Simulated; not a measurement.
# C3H6AlF: one molecule under many settings, part 2 of 2

Gaussian basis; the settings change from run to run.

### 6 r2SCAN50/def2-mTZVPP

This run has D4 dispersion.

in.yaml reads:

```yaml
crystal:
  periodic: [false, false, false]
  atoms:
    - {symbol: F, position_ang: [-1.155763, 1.875087, -0.363274]}
    - {symbol: C, position_ang: [0.165836, 2.239089, 0.217450]}
    - {symbol: Al, position_ang: [0.162095, 0.310861, 0.088421]}
    - {symbol: C, position_ang: [-0.244653, -1.449227, 0.670135]}
    - {symbol: C, position_ang: [0.375895, -1.352234, -0.800459]}
    - {symbol: H, position_ang: [-0.046044, 2.776027, 1.139580]}
    - {symbol: H, position_ang: [0.649619, 2.885228, -0.511927]}
    - {symbol: H, position_ang: [0.374927, -1.992091, 1.382119]}
    - {symbol: H, position_ang: [-1.264239, -1.829993, 0.700131]}
    - {symbol: H, position_ang: [1.343660, -1.839069, -0.909987]}
    - {symbol: H, position_ang: [-0.295931, -1.680578, -1.591787]}
basis:
  gaussian: {orbitals: def2-mTZVPP}
hamiltonian: {xc: {name: r2SCAN50}, dispersion: d4}
output: {forces: true}
```

On the command line:

```console
dft run in.yaml --threads 4 --pin off --events-out ev --progress --plain --max-ram 10444MiB
```

Standard output, shortened:

```text
Functional definition: r2SCAN50
  name "r2SCAN50"
  cite "Bursch, Neugebauer, Ehlert & Grimme, J. Chem. Phys. 156, 134105 (2022) doi:10.1063/5.0086040"
  cite "Furness, Kaplan, Ning, Perdew & Sun, J. Phys. Chem. Lett. 11, 8208 (2020) doi:10.1021/acs.jpclett.0c02405"
  cite "Furness, Kaplan, Ning, Perdew & Sun, J. Phys. Chem. Lett. 11, 9248 (2020) doi:10.1021/acs.jpclett.0c03077"
  parent r2scan
[...]
1224 factors; integrals over basis functions are off by at most 9.6e-4 eV
[...]
mean field -12517.27974695 eV, -460.0015461834 hartree, gradient 3.1e-5 eV, S^2 0.000000; 0 other end points of the search recorded, 0 dependent functions left out
[...]
reference -12517.27975394 eV, -460.0015464402 hartree; 23, 23 occupied and 110, 110 virtual orbitals, 1224 factors
Total energy: -12517.33955179 eV, -460.0037439708 hartree
[...]
Atom 1 at     0.165836     2.239089     0.217450 Å, force    -0.169321     0.113602    -0.063879 eV/Å
Atom 2 at     0.162095     0.310861     0.088421 Å, force    -0.116270    -0.012712    -0.049374 eV/Å
Atom 3 at    -0.244653    -1.449227     0.670135 Å, force     0.006595    -0.105618    -0.012086 eV/Å
Atom 4 at     0.375895    -1.352234    -0.800459 Å, force     0.003821    -0.105610     0.001270 eV/Å
Atom 5 at    -0.046044     2.776027     1.139580 Å, force     0.015415    -0.158347    -0.276139 eV/Å
Atom 6 at     0.649619     2.885228    -0.511927 Å, force    -0.178859    -0.188931     0.184484 eV/Å
Atom 7 at     0.374927    -1.992091     1.382119 Å, force    -0.151065     0.125335    -0.196399 eV/Å
Atom 8 at    -1.264239    -1.829993     0.700131 Å, force     0.262827     0.095852    -0.018625 eV/Å
Atom 9 at     1.343660    -1.839069    -0.909987 Å, force    -0.252269     0.108334     0.041551 eV/Å
Atom 10 at    -0.295931    -1.680578    -1.591787 Å, force     0.164765     0.081304     0.211739 eV/Å
Dipole moment:     0.257517     0.484681     0.140401 e Å
```

Wall time 2.2 s (4 threads of Intel Xeon Platinum 8488C, shared host); peak memory 0.3 GiB.

Largest force 0.453 eV/Å, dipole 2.72 D.

### 7 RPA/def2-TZVPP

This run has unrestricted orbitals, the search for lower states set to light.

in.yaml, as its differences from that of step 6:

```diff
@@ -15,4 +15,6 @@
 basis:
-  gaussian: {orbitals: def2-mTZVPP}
-hamiltonian: {xc: {name: r2SCAN50}, dispersion: d4}
-output: {forces: true}
+  gaussian: {orbitals: def2-TZVPP}
+magnetization: {spin_polarized: true, initial_magnetization: 0}
+hamiltonian: {xc: {name: HF}}
+correlation: {method: rpa}
+scf: {lower_state_search: light}
```

Same command.

Standard output:

```text
Functional definition: HF
  name "HF"
  cite "Fock, Z. Phys. 61, 126 (1930) doi:10.1007/BF01340294"
  parent pbe
  exchange = exact_x
  correlation = 0
1487 factors; integrals over basis functions are off by at most 1.1e-3 eV
mean field evaluation 1: about -12470.7006 eV, gradient 2.9e1 eV
mean field evaluation 2: about -12470.7053 eV, gradient 2.9e1 eV
mean field evaluation 4: about -12475.1381 eV, gradient 2.8e0 eV
mean field evaluation 8: about -12475.2082 eV, gradient 8.1e-4 eV
mean field -12475.20818148 eV, -458.4554446696 hartree, gradient 3.1e-6 eV, S^2 0.000000; 0 other end points of the search recorded, 0 dependent functions left out
9 core orbitals not correlated: weight in the atoms' cores, before any rotation towards them, 1.000 or more for the frozen orbitals, at most 0.000 for the correlated occupied ones
reference -12475.20818148 eV, -458.4554446696 hartree; 14, 14 occupied and 227, 227 virtual orbitals, 1487 factors
Total energy: -12502.55966214 eV, -459.4605930445 hartree
```

Wall time 5.5 s (4 threads of Intel Xeon Platinum 8488C, shared host); peak memory 0.71 GiB.

⟨S²⟩ 0.000.

### 8 r2SCANh/pcseg-2

This run has multiplicity 3, atoms shaken by 0.15 Å, density fitting with def2-universal-jkfit.

in.yaml reads:

```yaml
crystal:
  periodic: [false, false, false]
  atoms:
    - {symbol: F, position_ang: [-0.983948, 2.027873, -0.523684]}
    - {symbol: C, position_ang: [0.133470, 2.288391, 0.107801]}
    - {symbol: Al, position_ang: [0.323645, 0.140333, 0.313212]}
    - {symbol: C, position_ang: [-0.064521, -1.314505, 0.694706]}
    - {symbol: C, position_ang: [0.417358, -1.203326, -1.155627]}
    - {symbol: H, position_ang: [-0.083057, 2.496771, 1.085030]}
    - {symbol: H, position_ang: [0.329684, 2.915826, -0.353374]}
    - {symbol: H, position_ang: [0.273105, -2.056427, 1.408872]}
    - {symbol: H, position_ang: [-1.423521, -2.025366, 0.593062]}
    - {symbol: H, position_ang: [1.489470, -1.795843, -1.092941]}
    - {symbol: H, position_ang: [-0.381440, -1.530126, -1.856692]}
basis:
  gaussian: {orbitals: pcseg-2, fitting: {mean_field: def2-universal-jkfit}}
magnetization: {spin_polarized: true, initial_magnetization: 2}
hamiltonian: {xc: {name: r2SCANh}}
```

The command is unchanged.

Standard output, shortened:

```text
Functional definition: r2SCANh
  name "r2SCANh"
  cite "Bursch, Neugebauer, Ehlert & Grimme, J. Chem. Phys. 156, 134105 (2022) doi:10.1063/5.0086040"
  cite "Furness, Kaplan, Ning, Perdew & Sun, J. Phys. Chem. Lett. 11, 8208 (2020) doi:10.1021/acs.jpclett.0c02405"
  cite "Furness, Kaplan, Ning, Perdew & Sun, J. Phys. Chem. Lett. 11, 9248 (2020) doi:10.1021/acs.jpclett.0c03077"
  parent r2scan
[...]
538 factors; integrals over basis functions are off by at most 1.3e0 eV
[...]
mean field -12507.87625360 eV, -459.6559741766 hartree, gradient 3.8e-5 eV, S^2 2.036802; 5 other end points of the search recorded, 0 dependent functions left out
reference -12507.87627770 eV, -459.6559750622 hartree; 24, 22 occupied and 214, 216 virtual orbitals, 538 factors
Total energy: -12507.87627770 eV, -459.6559750622 hartree
```

Wall time 9.5 s (4 threads of Intel Xeon Platinum 8488C, shared host); peak memory 0.53 GiB.

⟨S²⟩ 2.037.

### 9 wB97X-V/def2-SVPD

Set apart from the defaults: charge +1, multiplicity 2.

in.yaml reads:

```yaml
crystal:
  periodic: [false, false, false]
  atoms:
    - {symbol: F, position_ang: [-1.155763, 1.875087, -0.363274]}
    - {symbol: C, position_ang: [0.165836, 2.239089, 0.217450]}
    - {symbol: Al, position_ang: [0.162095, 0.310861, 0.088421]}
    - {symbol: C, position_ang: [-0.244653, -1.449227, 0.670135]}
    - {symbol: C, position_ang: [0.375895, -1.352234, -0.800459]}
    - {symbol: H, position_ang: [-0.046044, 2.776027, 1.139580]}
    - {symbol: H, position_ang: [0.649619, 2.885228, -0.511927]}
    - {symbol: H, position_ang: [0.374927, -1.992091, 1.382119]}
    - {symbol: H, position_ang: [-1.264239, -1.829993, 0.700131]}
    - {symbol: H, position_ang: [1.343660, -1.839069, -0.909987]}
    - {symbol: H, position_ang: [-0.295931, -1.680578, -1.591787]}
basis:
  gaussian: {orbitals: def2-SVPD}
total_charge: 1
magnetization: {spin_polarized: true, initial_magnetization: 1}
hamiltonian: {xc: {name: wB97X-V}}
output: {forces: true}
```

Launched as before.

Standard output, shortened:

```text
Functional definition: wB97X-V
  name "wB97X-V"
  cite "Mardirossian & Head-Gordon, Phys. Chem. Chem. Phys. 16, 9904 (2014) doi:10.1039/C3CP54374A"
  cite "Becke, J. Chem. Phys. 107, 8554 (1997) doi:10.1063/1.475007"
  cite "Vydrov & Van Voorhis, J. Chem. Phys. 133, 244103 (2010) doi:10.1063/1.3521275"
[...]
      + integral(e_c_pw_opposite_spin*poly(b97_u_opposite, cos0, cos1)) + vv10(b, c)
1314 factors; their error is unknown
543 factors; integrals over basis functions are off by at most 1.6e-5 eV
[...]
mean field -12503.51933457 eV, -459.4958603556 hartree, gradient 3.5e-5 eV, S^2 0.754491; 0 other end points of the search recorded, 0 dependent functions left out
[...]
reference -12503.51933203 eV, -459.4958602622 hartree; 23, 22 occupied and 132, 133 virtual orbitals, 1314 factors
Total energy: -12503.51933203 eV, -459.4958602622 hartree
[...]
Atom 1 at     0.165836     2.239089     0.217450 Å, force     0.115369    -0.380833     0.023278 eV/Å
Atom 2 at     0.162095     0.310861     0.088421 Å, force     0.005251     3.974160     0.265034 eV/Å
Atom 3 at    -0.244653    -1.449227     0.670135 Å, force     0.943654    -2.533095    -2.952625 eV/Å
Atom 4 at     0.375895    -1.352234    -0.800459 Å, force    -1.319319    -2.888592     2.435499 eV/Å
Atom 5 at    -0.046044     2.776027     1.139580 Å, force     0.020155     0.101444     0.324077 eV/Å
Atom 6 at     0.649619     2.885228    -0.511927 Å, force     0.240072     0.135866    -0.198598 eV/Å
Atom 7 at     0.374927    -1.992091     1.382119 Å, force     0.548730     0.475658     0.506932 eV/Å
Atom 8 at    -1.264239    -1.829993     0.700131 Å, force    -0.655352     0.578368    -0.007056 eV/Å
Atom 9 at     1.343660    -1.839069    -0.909987 Å, force     0.719941     0.501939     0.093658 eV/Å
Atom 10 at    -0.295931    -1.680578    -1.591787 Å, force    -0.492859     0.605112    -0.399450 eV/Å
Dipole moment:     0.433875    -0.429188     0.154296 e Å
```

Run time: 7.5 s. Hardware: 4 threads of Intel Xeon Platinum 8488C, shared host; peak memory 0.72 GiB.

Largest force 4.003 eV/Å, ⟨S²⟩ 0.754.

### 10 revPBE0/def2-mTZVP

This run has high accuracy.

in.yaml, as its differences from that of step 9:

```diff
@@ -15,6 +15,5 @@
 basis:
-  gaussian: {orbitals: def2-SVPD}
-total_charge: 1
-magnetization: {spin_polarized: true, initial_magnetization: 1}
-hamiltonian: {xc: {name: wB97X-V}}
+  gaussian: {orbitals: def2-mTZVP}
+hamiltonian: {xc: {name: revPBE0}}
+accuracy: high
 output: {forces: true}
```

Launched as before.

Standard output, shortened:

```text
Functional definition: revPBE0
  name "revPBE0"
  cite "Zhang & Yang, Phys. Rev. Lett. 80, 890 (1998) doi:10.1103/PhysRevLett.80.890"
  cite "Adamo & Barone, J. Chem. Phys. 110, 6158 (1999) doi:10.1063/1.478522"
  cite "Perdew, Burke & Ernzerhof, Phys. Rev. Lett. 77, 3865 (1996) doi:10.1103/PhysRevLett.77.3865"
[...]
2489 factors; integrals over basis functions are off by at most 1.3e-8 eV
[...]
mean field -12518.38441659 eV, -460.0421420441 hartree, gradient 2.6e-8 eV, S^2 0.000000; 0 other end points of the search recorded, 0 dependent functions left out
[...]
reference -12518.38442066 eV, -460.0421421934 hartree; 23, 23 occupied and 93, 93 virtual orbitals, 2489 factors
Total energy: -12518.38442066 eV, -460.0421421934 hartree
Atom 0 at    -1.155763     1.875087    -0.363274 Å, force    -0.235021     0.040826    -0.096449 eV/Å
Atom 1 at     0.165836     2.239089     0.217450 Å, force     0.161744     0.171800     0.079405 eV/Å
Atom 2 at     0.162095     0.310861     0.088421 Å, force     0.084736     0.136177     0.045057 eV/Å
Atom 3 at    -0.244653    -1.449227     0.670135 Å, force    -0.042224    -0.143199     0.069890 eV/Å
Atom 4 at     0.375895    -1.352234    -0.800459 Å, force     0.029331    -0.131582    -0.094591 eV/Å
Atom 5 at    -0.046044     2.776027     1.139580 Å, force     0.005299     0.035845    -0.001013 eV/Å
Atom 6 at     0.649619     2.885228    -0.511927 Å, force     0.001043     0.035089     0.008521 eV/Å
Atom 7 at     0.374927    -1.992091     1.382119 Å, force     0.014577    -0.042421     0.031153 eV/Å
Atom 8 at    -1.264239    -1.829993     0.700131 Å, force    -0.036710    -0.032925     0.011212 eV/Å
Atom 9 at     1.343660    -1.839069    -0.909987 Å, force     0.034041    -0.039984    -0.015924 eV/Å
Atom 10 at    -0.295931    -1.680578    -1.591787 Å, force    -0.016816    -0.029626    -0.037262 eV/Å
Dipole moment:     0.239369     0.441311     0.129894 e Å
```

Run time: 3.8 s. Hardware: 4 threads of Intel Xeon Platinum 8488C, shared host; peak memory 0.49 GiB.

Largest force 0.257 eV/Å, dipole 2.49 D.

### 11 The runs in one table

```csv
level,charge,multiplicity,geometry,functions,energy (eV),time
wB97X-V/cc-pVTZ-DK,0,1,relaxed,238,-12535.579,26 s
B3LYP/pcseg-2,0,1,relaxed,238,-12524.039,17 s
rPW86-PBE/aug-pcseg-2,0,1,shaken,372,-12536.786,9 s
wB97X/6-31G*,-1,2,"relaxed, point charge",91,-12527.430,4.1 s
r2SCAN50/def2-mTZVPP,0,1,relaxed,133,-12517.340,2.2 s
RPA/def2-TZVPP,0,1,relaxed,250,-12502.560,5.5 s
r2SCANh/pcseg-2,0,3,shaken,238,-12507.876,9.5 s
wB97X-V/def2-SVPD,1,2,relaxed,155,-12503.519,7.5 s
revPBE0/def2-mTZVP,0,1,relaxed,116,-12518.384,3.8 s
```

### 12 What came out

What follows sums up all 2 parts.

```
                                         quantity                        value
                                             runs                            9
                                         quickest  r2SCAN50/def2-mTZVPP, 2.2 s
                                          slowest     wB97X-V/cc-pVTZ-DK, 26 s
spread of total energies, same state and geometry                      33.0 eV
                  dipole, same state and geometry               2.49 to 2.72 D
```

Run time spans a factor of 12, from r2SCAN50/def2-mTZVPP to wB97X-V/cc-pVTZ-DK. The jobs differ in tasks and options as well as level. Total energies at one charge and spin differ by 33 eV between levels, so only differences within one level mean anything. Some of these runs are scalar-relativistic and others not, which shifts the totals of all-electron atoms past neon by several eV an atom and more; core potentials, where a basis has them, take the core out of the total altogether. At the PBE0-D4/def2-TZVP geometry and in the same state, the sound runs without point charges leave forces up to 0.48 eV/Å (B3LYP/pcseg-2), against 23.4 eV/Å where the atoms were moved. At that geometry and state the dipole changes by 9 % between the lowest and highest value.
